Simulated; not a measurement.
# CaSiAu(100) (P-6m2 bulk, slab 10 Å thick): what a tunnelling microscope would see

The task: relax CaSiAu(100) (P-6m2 bulk, slab 10 Å thick) and compute the vacuum tail of its states by energy, as an STM tip samples it.

Program: an electronic-structure code. Level of theory: DFT PBE, scalar-relativistic, plane waves, PAW. These are calculated values, not measurements.

## (1) The system as given

It takes space group Pmm2 (No. 25, orthorhombic). Conventional cell: a = 3.942 Å, b = 4.328 Å, c = 26.994 Å, α = 90.00°, β = 90.00°, γ = 90.00°. Ca (site symmetry mm2) has 2 Si at 3.18 Å and 4 Au at 3.18 Å as nearest neighbours. Au (site symmetry mm2) has 2 Si at 2.50 Å as nearest neighbours. Si (site symmetry mm2) is surrounded by 3 Au at 2.50 Å and 6 Ca at 3.18 Å. Around Ca (site symmetry mm2) lie 6 Si at 3.18 Å and 6 Au at 3.18 Å. Au (site symmetry mm2) has 3 Si at 2.50 Å as nearest neighbours. Only part of the 9 independent sites is listed.

Structure file:

```
Ca Au Si
1.0
     3.94250    0.00000    0.00000
     0.00000    4.32759    0.00000
     0.00000    0.00000   26.99415
Ca Au Si
3 3 3
Direct
  0.00000 0.50000 0.31488
  0.00000 0.00000 0.45372
  0.00000 0.50000 0.59256
  0.50000 0.00000 0.36116
  0.50000 0.50000 0.50000
  0.50000 0.00000 0.63884
  0.50000 0.50000 0.40744
  0.50000 0.00000 0.54628
  0.50000 0.50000 0.68512
```

Slab cut from the bulk at the bulk's listed lattice constants, lower half held.

## (2) Relaxing the atoms

Contents of input.yaml:

```yaml
crystal:
  lattice:
    - [3.94249516, 0.0, 0.0]
    - [0.0, 4.32759362, 0.0]
    - [0.0, 0.0, 26.9941492825]
  atoms:
    - { symbol: Ca, position: [0.0, 0.50000001, 0.3148830478] }
    - { symbol: Au, position: [0.5, 0.0, 0.3611622833] }
    - { symbol: Si, position: [0.5, 0.5, 0.4074415187] }
    - { symbol: Ca, position: [0.0, 1.0e-08, 0.4537207646] }
    - { symbol: Au, position: [0.5, 0.5, 0.5] }
    - { symbol: Si, position: [0.5, 0.0, 0.5462792354] }
    - { symbol: Ca, position: [0.0, 0.50000001, 0.5925584813] }
    - { symbol: Au, position: [0.5, 0.0, 0.6388377167] }
    - { symbol: Si, position: [0.5, 0.5, 0.6851169522] }
basis:
  ecutwfc: 420
  fft_grid_basis: typed
kpoints:
  mp_grid: { grid: [7, 6, 1] }
hamiltonian:
  xc: pbe
scf:
  occupations: { method: gaussian, width: 0.1 }
output:
  forces: true
  eigenvalues: true
efield:
  axis: 3
  dipole_correction: true
  ramp_width: 0.04
relax:
  adjacent_minimum: "off"
  f_tol: 0.04
  max_steps: 40
  constraints: [{ sites: [0, 1, 2, 3] }]
```

On the command line:

```bash
dft run input.yaml --threads 1 --pin off --max-ram 2211MiB --backend cpu --events-out ev --progress --plain --runs-dir out
```

Output (excerpt; [...] marks lines left out):

```text
Warning: RAYON_NUM_THREADS=1 ignored (pool sized by the plan → 1); use --threads N
[...]
Pseudopotentials: kind: paw
Pseudopotential: Ca, paw, valence charge 10, recommended cutoff 420 eV (normal), Ca.paw
Pseudopotential: Au, paw, valence charge 19, recommended cutoff 420 eV (normal), Au.paw
Pseudopotential: Si, paw, valence charge 4, recommended cutoff 420 eV (normal), Si.paw
Functional definition: PBE
[...]
Crystal: 9 atoms, lattice volume = 460.561 Å³
Basis set: ecut = 420 eV, 8993 PW (Γ), exchange–correlation on 54×60×384 points (8 copies of the dense FFT grid, shifted against one another)
Bands: 60, of which v1, the nominal top of the filled ones, is band 50 counted from 1 (49 counted from 0)
Symmetry: 4 space group operations
Space group: Pmm2 (ITA 25), of the structure as read, at distance tolerance 7.7e-5 Å
k-points: 16 of 42
[...]
SCF iter   1: F=—  HF=-46808.930826 eV  |F-HF|=—  |Δ(HF+E_count)|=         —  Δρ=3.66e-3  dr2=2.97e0  ethr=1.77e-3  p=-0.228 e·Å  D=-8.98e-2 V/Å  ΔV_dip=2.42 eV  dr2_dipole=1.80e0  V_vac-E_F(+/−)=4.93/2.51 eV  ⟨swp⟩=16.6  Hψ=5925  notcnv=0
[...]
relax step   1: F+E_penalty+E_count = -46808.85394885 eV  Δ(F+E_penalty+E_count) = +0.000e0 eV  max|allowed force component| = 5.202e-1 eV/Å  Δτ_max = 0.0000 Å  (6 SCF iters, dr2 threshold 4.00e-5 eV, accepted)
[...]
E sigma→0 (E₀):  -46808.870160 eV
Entropy (-TS):   -0.037218 eV (-4.135 meV/atom)
Fermi energy:    2.442418 eV
Dipole field:    D = -0.079380 V/Å  (p = -0.202039 e·Å, saw-weighted, corrected)
Work function:   Φ+ = 4.8874 eV   Φ− = 2.7446 eV
Levels:          The Fermi level and band energies are counted from a zero that moves with the ramp; work functions are not
[...]
--- Forces (eV/Å), atoms counted from 1 ---
  atom   1  Ca     0.00000000     0.00000000     0.48831945
  atom   2  Au    -0.00000000     0.00000000    -0.32748115
  atom   3  Si    -0.00000000     0.00000000    -0.26881205
  atom   4  Ca     0.00000000     0.00000000     0.07847841
  atom   5  Au     0.00000000     0.00000000     0.00163985
  atom   6  Si     0.00000000     0.00000000     0.01936454
  atom   7  Ca     0.00000000     0.00000000     0.02468728
  atom   8  Au    -0.00000000     0.00000000    -0.00752880
[...]
--- Band table (eV; the first three rows and the last of 16) ---
[...]
--- Relaxed structure (4 steps of the walk, 4 accepted, 0 SCFs on fresh bases) ---
  F+E_penalty+E_count = -46808.88876870 eV   max|allowed force component| = 2.469e-2 eV/Å
  atoms:
    - { symbol: Ca, position: [0.0, 0.4999999999999999, 0.31488304780000004] }
    - { symbol: Au, position: [0.5, 0.0, 0.36116228330000005] }
    - { symbol: Si, position: [0.5, 0.5, 0.40744151870000006] }
    - { symbol: Ca, position: [0.0, -1.32401585277601e-17, 0.4537207646000001] }
    - { symbol: Au, position: [0.5, 0.5, 0.49922844582343884] }
    - { symbol: Si, position: [0.5, 0.0, 0.5471040261544868] }
    - { symbol: Ca, position: [-1.6291996970928383e-18, 0.4999999999999999, 0.5911296717137043] }
    - { symbol: Au, position: [0.5, 0.0, 0.6412073883403925] }
    - { symbol: Si, position: [0.5, 0.5, 0.6820417846054241] }
```

It took 2.5 min on 1 thread of Intel Xeon Platinum 8259CL at 2.50GHz (Skylake/Cascade Lake), shared host; peak memory 0.8 GiB.

The steps of the relaxation:

| step | energy from step 1 (eV/cell) | largest force component (eV/Å) |
| --- | --- | --- |
| 1 | 0.0000 | 0.5202 |
| 2 | -0.0296 | 0.2054 |
| 3 | -0.0348 | 0.0246 |
| 4 | -0.0348 | 0.0247 |

Step 1 is the start.

A dipole layer in the vacuum cancels the field that periodic copies would set up if the slab's two faces differ.

Atoms 1, 2, 3, 4 (counted from 1; the input counts from 0) are held at their places.

From the log: work function 4.89 eV (top face), 2.74 eV (bottom face); dipole along +c -0.202 e·Å per cell.

## (3) Densities by energy window

The windows are in eV from the zero of bias; a denser mesh resolves them.

Contents of input.yaml:

```yaml
crystal:
  lattice:
    - [3.94249516, 0.0, 0.0]
    - [0.0, 4.32759362, 0.0]
    - [0.0, 0.0, 26.9941492825]
  atoms:
    - { symbol: Ca, position: [0.0, 0.5, 0.3148830478] }
    - { symbol: Au, position: [0.5, 0.0, 0.3611622833] }
    - { symbol: Si, position: [0.5, 0.5, 0.4074415187] }
    - { symbol: Ca, position: [0.0, 0.0, 0.4537207646] }
    - { symbol: Au, position: [0.5, 0.5, 0.4992284458] }
    - { symbol: Si, position: [0.5, 0.0, 0.5471040262] }
    - { symbol: Ca, position: [0.0, 0.5, 0.5911296717] }
    - { symbol: Au, position: [0.5, 0.0, 0.6412073883] }
    - { symbol: Si, position: [0.5, 0.5, 0.6820417846] }
basis:
  ecutwfc: 420
  fft_grid_basis: typed
kpoints:
  mp_grid: { grid: [15, 14, 1] }
hamiltonian:
  xc: pbe
scf:
  occupations: { method: gaussian, width: 0.1 }
output:
  forces: true
  eigenvalues: true
  band_densities:
    - { e_range: [-2.0, -1.0] }
    - { e_range: [-1.0, -0.5] }
    - { e_range: [-0.5, -0.25] }
    - { e_range: [-0.25, 0.0] }
    - { e_range: [0.0, 0.25] }
    - { e_range: [0.25, 0.5] }
    - { e_range: [0.5, 1.0] }
    - { e_range: [1.0, 1.5] }
  band_residual_tolerance: 1.0e-05
  write_potential: true
  elf: true
  write_density: true
  volumetric_format: npy
efield:
  axis: 3
  dipole_correction: true
  ramp_width: 0.04
checkpoint:
  read: start.run
  write: ck
  compress: false
  write_wavefunctions: false
  write_every: 100000
```

On the command line:

```bash
dft run input.yaml --threads 1 --pin off --max-ram 2211MiB --backend cpu --events-out ev --progress --plain --runs-dir out
```

Output:

```text
Warning: RAYON_NUM_THREADS=1 ignored (pool sized by the plan → 1); use --threads N
Engine: dft, x86_64-unknown-linux-gnu
Pseudopotentials: kind: paw
Pseudopotential: Ca, paw, valence charge 10, recommended cutoff 420 eV (normal), Ca.paw
Pseudopotential: Au, paw, valence charge 19, recommended cutoff 420 eV (normal), Au.paw
Pseudopotential: Si, paw, valence charge 4, recommended cutoff 420 eV (normal), Si.paw
Functional definition: PBE
  parameter kappa = 0.804
  parameter beta = 0.06672455060314922
  exchange = pbe_x(kappa = kappa, mu = beta*pi^2/3)
  correlation = pbe_c(beta = beta)
Crystal: 9 atoms, lattice volume = 460.561 Å³
Basis set: ecut = 420 eV, 8993 PW (Γ), exchange–correlation on 54×60×384 points (8 copies of the dense FFT grid, shifted against one another)
Bands: 60, of which v1, the nominal top of the filled ones, is band 50 counted from 1 (49 counted from 0)
Symmetry: 4 space group operations
Space group: Pmm2 (ITA 25), of the structure as read, at distance tolerance 7.7e-5 Å
k-points: 64 of 210
Non-local potential: Ca, projectors of the file, l = 0: 3, l = 1: 2, l = 2: 2
Non-local potential: Au, projectors of the file, l = 0: 3, l = 1: 2, l = 2: 2, l = 3: 1
Non-local potential: Si, projectors of the file, l = 0: 2, l = 1: 2, l = 2: 2
PAW form: soft (Blöchl's): semilocal exchange-correlation on the pseudo side does not see the compensation charge
PAW one-centre angular grid: Ca, 110 points (default); XC on 64 Gauss nodes
PAW one-centre angular grid: Au, 590 points (default); XC on 64 Gauss nodes
PAW one-centre angular grid: Si, 110 points (default); XC on 64 Gauss nodes
Initial density: read from a saved state, or passed on in memory by an earlier SCF of this step, an earlier step, the calling program or the single point that the run made first
Initial wavefunctions: pseudopotential atomic-orbital guess
Functional: x = pbe(κ = 0.804, μ = 0.2195149727645171), c = pbe(β = 0.06672455060314922)
iter 1 solved again at ethr=7.36e-5 eV; its pass at ethr=3.10e-3 eV (dr2=7.28e-2 eV) is discarded
SCF iter   1: F=—  HF=-46808.885149 eV  |F-HF|=—  |Δ(HF+E_count)|=         —  Δρ=7.00e-4  dr2=4.04e-2  ethr=7.36e-5  p=-0.202 e·Å  D=-7.94e-2 V/Å  ΔV_dip=2.14 eV  dr2_dipole=2.11e-2  V_vac-E_F(+/−)=4.91/2.77 eV  ⟨swp⟩=2.8  Hψ=28900  notcnv=0
efield: sawtooth ramp at fractional position 0.9800 (handed on by an earlier solve), width 0.0400; the density the first Hamiltonian is built on has a dipole p = -0.202 e·Å; the dipole correction subtracts the counter field D = -7.94e-2 V/Å, which shifts the + side's vacuum level by +2.14 eV against the − side's; the planar-averaged density in the ramp window peaks in size at 3.5e-6 e/Å³
preconditioner: auto → LDOS  [metal: Δε(μ)=0.007 eV  Ē_g=6.394 eV  σ=0.100 eV  W_gap=0.04  n_scr=66 (ndim 8)  ℏωp=12.4 eV  f_vac=0.514  D(μ)=8.11/eV (n_scr^D=46)  β→1.0]
SCF iter   2: F=—  HF=-46808.883937 eV  |F-HF|=—  |Δ(HF+E_count)|=   1.21e-3  Δρ=4.15e-4  dr2=1.70e-3  ethr=4.08e-5  p=-0.204 e·Å  D=-8.00e-2 V/Å  ΔV_dip=2.16 eV  dr2_dipole=2.96e-4  V_vac-E_F(+/−)=4.92/2.76 eV  ⟨swp⟩=1.0  Hψ=3843  notcnv=0
SCF iter   3: F=—  HF=-46808.884114 eV  |F-HF|=—  |Δ(HF+E_count)|=   1.77e-4  Δρ=4.43e-4  dr2=1.40e-3  ethr=1.72e-6  p=-0.203 e·Å  D=-7.99e-2 V/Å  ΔV_dip=2.16 eV  dr2_dipole=4.85e-5  V_vac-E_F(+/−)=4.93/2.77 eV  ⟨swp⟩=2.0  Hψ=6975  notcnv=0
SCF iter   4: F=—  HF=-46808.883843 eV  |F-HF|=—  |Δ(HF+E_count)|=   2.71e-4  Δρ=1.09e-4  dr2=1.54e-4  ethr=1.41e-6  p=-0.203 e·Å  D=-7.99e-2 V/Å  ΔV_dip=2.16 eV  dr2_dipole=2.52e-5  V_vac-E_F(+/−)=4.93/2.77 eV  ⟨swp⟩=2.0  Hψ=6479  notcnv=0
SCF iter   5: F=—  HF=-46808.883838 eV  |F-HF|=—  |Δ(HF+E_count)|=   5.75e-6  Δρ=3.13e-5  dr2=2.47e-5  ethr=1.55e-7  p=-0.203 e·Å  D=-7.99e-2 V/Å  ΔV_dip=2.16 eV  dr2_dipole=2.16e-6  V_vac-E_F(+/−)=4.93/2.77 eV  ⟨swp⟩=2.1  Hψ=5261  notcnv=0
SCF iter   6: F=—  HF=-46808.884049 eV  |F-HF|=—  |Δ(HF+E_count)|=   2.11e-4  Δρ=1.51e-5  dr2=4.43e-6  ethr=2.49e-8  p=-0.203 e·Å  D=-7.98e-2 V/Å  ΔV_dip=2.15 eV  dr2_dipole=1.60e-7  V_vac-E_F(+/−)=4.93/2.77 eV  ⟨swp⟩=2.0  Hψ=5321  notcnv=0
SCF iter   7: F=—  HF=-46808.884049 eV  |F-HF|=—  |Δ(HF+E_count)|=   3.21e-8  Δρ=6.26e-6  dr2=4.63e-7  ethr=4.47e-9  p=-0.203 e·Å  D=-7.98e-2 V/Å  ΔV_dip=2.15 eV  dr2_dipole=8.99e-11  V_vac-E_F(+/−)=4.93/2.77 eV  ⟨swp⟩=2.0  Hψ=5306  notcnv=0
SCF iter   8: F=-46808.884049 eV  HF=-46808.884049 eV  |F-HF|=2.45e-9  |Δ(HF+E_count)|=   4.26e-8  Δρ=1.97e-6  dr2=3.99e-8  ethr=1.01e-10  p=-0.203 e·Å  D=-7.97e-2 V/Å  ΔV_dip=2.15 eV  dr2_dipole=8.07e-10  V_vac-E_F(+/−)=4.93/2.78 eV  ⟨swp⟩=27.8  Hψ=35794  notcnv=0
SCF 1 converged in 8 iterations: F = -46808.884049 eV  dr2 = 3.99e-8
NSCF: frozen V_eff on 19 k-points
efield: sawtooth ramp at fractional position 0.9800 (kept from the solve that this one continues, or follows in the run), width 0.0400; the density the first Hamiltonian is built on has a dipole p = -0.203 e·Å; the dipole correction subtracts the counter field D = -7.97e-2 V/Å, which shifts the + side's vacuum level by +2.15 eV against the − side's; the planar-averaged density in the ramp window peaks in size at 3.5e-6 e/Å³
WARN: The input density's exchange-correlation potential varies sharply where the density is thin. Do not read a vacuum level from v_tot or v_xc, or from such a field of the output density. On a cell that repeats whose density bears no net charge and no dipole along the vacuum's axis use v_es (v_loc + v_h of the components); under efield.dipole_correction with no amplitude use v_es + v_field, which holds any external_charges[].barrier, or the levels of the report's work_function block, which leave it out; under a non-zero efield.amplitude the vacuum is tilted and has no level; on a cell that repeats and bears such a dipole with no correction it is tilted too, and efield.dipole_correction with no amplitude gives each side of its ramp a level where efield: is served; in a cell that repeats whose density bears a net charge (total_charge, or a fill off its count) it is curved and has none; of a slab under crystal.periodic whose density bears no net charge use v_es, which has a level on each side, short of where the two are joined; of another it falls or rises all the way out and has none; of a slab beside external_charges read slab_vacuum_level instead, which it has where they leave it neutral. The grid or the basis barely resolves most such structure, and the values can differ between equally converged runs; as a rule a tighter scf.convergence.dr2_threshold does not remove it. Where the density itself ripples (under the LDA too) a higher basis.ecutwfc lessens it. The files hold the spikes' plane waves up to the density's cutoff. Files: v_tot and the like, and their columns of v_z.tsv (output.write_potential); v_xc and the like, and their columns of v_comp_z.tsv (output.write_potential_components); where files of the output density stand in their place, no point of their own thin density is over the threshold below, and this is of outcome.potential() and, of a run that writes arrays (npy), the arrays of these names. Measured: with its Gaussian average of σ = 0.25 Å subtracted twice, the exchange-correlation potential is over 0.1 eV at 3 of the grid points where the equally averaged density (valence and model cores) is under 1e-3 e/Å³, and 0.110 eV at the most among them, at an averaged density of 8.0e-8 e/Å³. See output.write_potential in the manual, Limitations
SCF converged after 8 iterations
Free energy (F): -46808.884049 eV
Harris-Foulkes:  -46808.884049 eV  (|F-HF|=2.45e-9)
Internal energy: -46808.843696 eV  (E = F + TS)
E sigma→0 (E₀):  -46808.863873 eV
Entropy (-TS):   -0.040353 eV (-4.484 meV/atom)
Fermi energy:    2.414300 eV
Dipole field:    D = -0.079767 V/Å  (p = -0.203025 e·Å, saw-weighted, corrected)
Work function:   Φ+ = 4.9282 eV   Φ− = 2.7750 eV
Levels:          The Fermi level and band energies are counted from a zero that moves with the ramp; work functions are not
--- Per-component energies (eV) ---
  E_band       = -2308.280819
  E_kinetic    = 2761.889637
  E_local      = -91913.791998  (includes V_loc(G=0)·N_el)
  E_nonlocal   = 479.121084
  E_hartree    = 44562.141634
  E_xc         = -1261.628628
  E_vxc        = -1479.656498  (∫ρ·V_xc dr)
  E_paw        = -33227.004071  (= ΣΔE_a)
  E_vpaw       = -1278.360934  (= ΣTr[D̂ρ^β])
  E_aug_tail   = 0.004220  (compensation charges beyond the density's cutoff)
  E_efield     = 0.008097  (sawtooth field / dipole correction)
  E_vefield    = -1.762284  (∫n·V_field dr)
  E_ewald      = 31790.416329
  E_smearing   = -0.040353  (= −TS)
  E_closure    = 0.000000  (closes the sum)
  Σ components = -46808.884049   (vs F -46808.884049, Δ=0.00e0)
--- Forces (eV/Å), atoms counted from 1 ---
  atom   1  Ca     0.00000000     0.00000000     0.51003610
  atom   2  Au    -0.00000000     0.00000000    -0.29607305
  atom   3  Si    -0.00000000     0.00000000    -0.34289297
  atom   4  Ca     0.00000000     0.00000000     0.02806508
  atom   5  Au    -0.00000000     0.00000000    -0.02850892
  atom   6  Si     0.00000000     0.00000000     0.12897330
  atom   7  Ca     0.00000000     0.00000000     0.05960126
  atom   8  Au    -0.00000000     0.00000000    -0.04543440
  atom   9  Si    -0.00000000     0.00000000    -0.01385129
  max |Σ_I F_I| component: 8.49e-5 eV/Å
--- Band table (eV; the first three rows and the last of 64) ---
  k-point 0: bands = ["-103.9776", "-103.8412", "-103.6086", "-55.4492", "-55.4164", "-55.3771", "-55.2923", "-55.2745", "-55.1072", "-55.0727", "-54.9816", "-54.9614", "-39.4265", "-38.4755", "-38.3904", "-20.4936", "-20.3759", "-20.3608", "-19.5275", "-19.5081", "-19.4761", "-19.4504", "-19.4257", "-19.3813", "-7.1999", "-6.6148", "-6.0453", "-3.5483", "-3.4569", "-3.3329", "-2.9925", "-2.7552", "-2.7285", "-2.5135", "-2.4763", "-2.3373", "-2.3161", "-2.2684", "-2.1746", "-2.0781", "-2.0173", "-1.9426", "-1.6693", "-0.2404", "1.4471", "1.7804", "2.5047", "2.7502", "2.7773", "2.9271", "3.0550", "3.4298", "3.4725", "3.8643", "4.1347", "4.3616", "5.2718", "5.3771", "5.6638", "5.9634"]
  k-point 1: bands = ["-103.9776", "-103.8412", "-103.6086", "-55.4492", "-55.4164", "-55.3771", "-55.2923", "-55.2745", "-55.1072", "-55.0727", "-54.9816", "-54.9614", "-39.4264", "-38.4755", "-38.3903", "-20.4934", "-20.3773", "-20.3608", "-19.5272", "-19.5101", "-19.4761", "-19.4501", "-19.4275", "-19.3812", "-7.1611", "-6.5804", "-6.0153", "-3.5414", "-3.4780", "-3.3113", "-3.0174", "-2.7529", "-2.7326", "-2.5048", "-2.4856", "-2.3383", "-2.3127", "-2.2307", "-2.1886", "-2.0920", "-2.0139", "-1.9384", "-1.6353", "-0.2263", "1.2840", "1.6032", "2.0595", "2.5669", "2.7639", "3.0839", "3.0863", "3.4746", "3.5575", "4.0471", "4.2663", "4.3428", "5.3094", "5.5898", "5.6412", "5.9348"]
  k-point 2: bands = ["-103.9776", "-103.8412", "-103.6086", "-55.4492", "-55.4165", "-55.3772", "-55.2923", "-55.2745", "-55.1073", "-55.0727", "-54.9816", "-54.9614", "-39.4262", "-38.4753", "-38.3901", "-20.4929", "-20.3811", "-20.3607", "-19.5262", "-19.5155", "-19.4758", "-19.4495", "-19.4326", "-19.3809", "-7.0477", "-6.4816", "-5.9284", "-3.5412", "-3.4927", "-3.2816", "-3.0613", "-2.7492", "-2.7256", "-2.5078", "-2.4841", "-2.3455", "-2.3043", "-2.2244", "-2.1584", "-2.1235", "-2.0094", "-1.9313", "-1.5325", "-0.2307", "0.7315", "1.3157", "1.4192", "2.2058", "2.8047", "3.1644", "3.1790", "3.5801", "3.6071", "4.2654", "4.4839", "4.5066", "5.3852", "5.5736", "5.8152", "5.8185"]
  k-point 63: bands = ["-103.9776", "-103.8412", "-103.6086", "-55.4491", "-55.4168", "-55.3776", "-55.2938", "-55.2744", "-55.1076", "-55.0740", "-54.9814", "-54.9629", "-39.4213", "-38.4696", "-38.3844", "-20.4828", "-20.4284", "-20.3941", "-19.5564", "-19.5310", "-19.5109", "-19.4628", "-19.4468", "-19.4370", "-5.7222", "-5.6455", "-4.8252", "-3.0890", "-3.0722", "-3.0089", "-2.9634", "-2.9275", "-2.7996", "-2.7165", "-2.6409", "-2.5152", "-2.2295", "-2.1304", "-2.1089", "-1.9261", "-1.5561", "-1.4798", "-1.0892", "-0.9453", "-0.6891", "0.8140", "0.9974", "1.0818", "1.4910", "2.1630", "2.2454", "2.3565", "2.4014", "2.5672", "3.1611", "4.4758", "4.8173", "5.3045", "6.0319", "6.4360"]
--- Band densities, each state counted as filled ---
  window                                       electrons  max residual (eV)  cut levels
  e_range: [-2, -1]                             4.057143             3.5e-9           0
  e_range: [-1, -0.5]                           2.038095             3.5e-9           0
  e_range: [-0.5, -0.25]                        1.114286             3.3e-9           0
  e_range: [-0.25, 0]                           1.780952             4.8e-9           0
  e_range: [0, 0.25]                            1.761905             4.6e-6           0
  e_range: [0.25, 0.5]                          1.066667             3.4e-6           0
  e_range: [0.5, 1]                             2.095238             3.5e-6           0
  e_range: [1, 1.5]                             2.533333             3.5e-6           0
```

Wall time 4.6 min (1 thread of Intel Xeon Platinum 8259CL at 2.50GHz (Skylake/Cascade Lake), shared host); peak memory 1.4 GiB.

This gives work function 4.93 eV (top face), 2.77 eV (bottom face); dipole along +c -0.203 e·Å per cell.

band_densities.tsv:

```
# window	n_electrons	max_residual_ev	n_cut_levels
# fermi_ev = 2.414300
# range_zeros_ev = 2.414300
# range_zeros_ev: from where a range's energies are measured, in spin up and in spin down where the run solves two channels
e_range_-2_-1	4.057143	3.518e-9	0
e_range_-1_-0.5	2.038095	3.457e-9	0
e_range_-0.5_-0.25	1.114286	3.338e-9	0
e_range_-0.25_0	1.780952	4.830e-9	0
e_range_0_0.25	1.761905	4.612e-6	0
e_range_0.25_0.5	1.066667	3.382e-6	0
e_range_0.5_1	2.095238	3.503e-6	0
e_range_1_1.5	2.533333	3.460e-6	0
```

(Continued in part 2 of 2.)
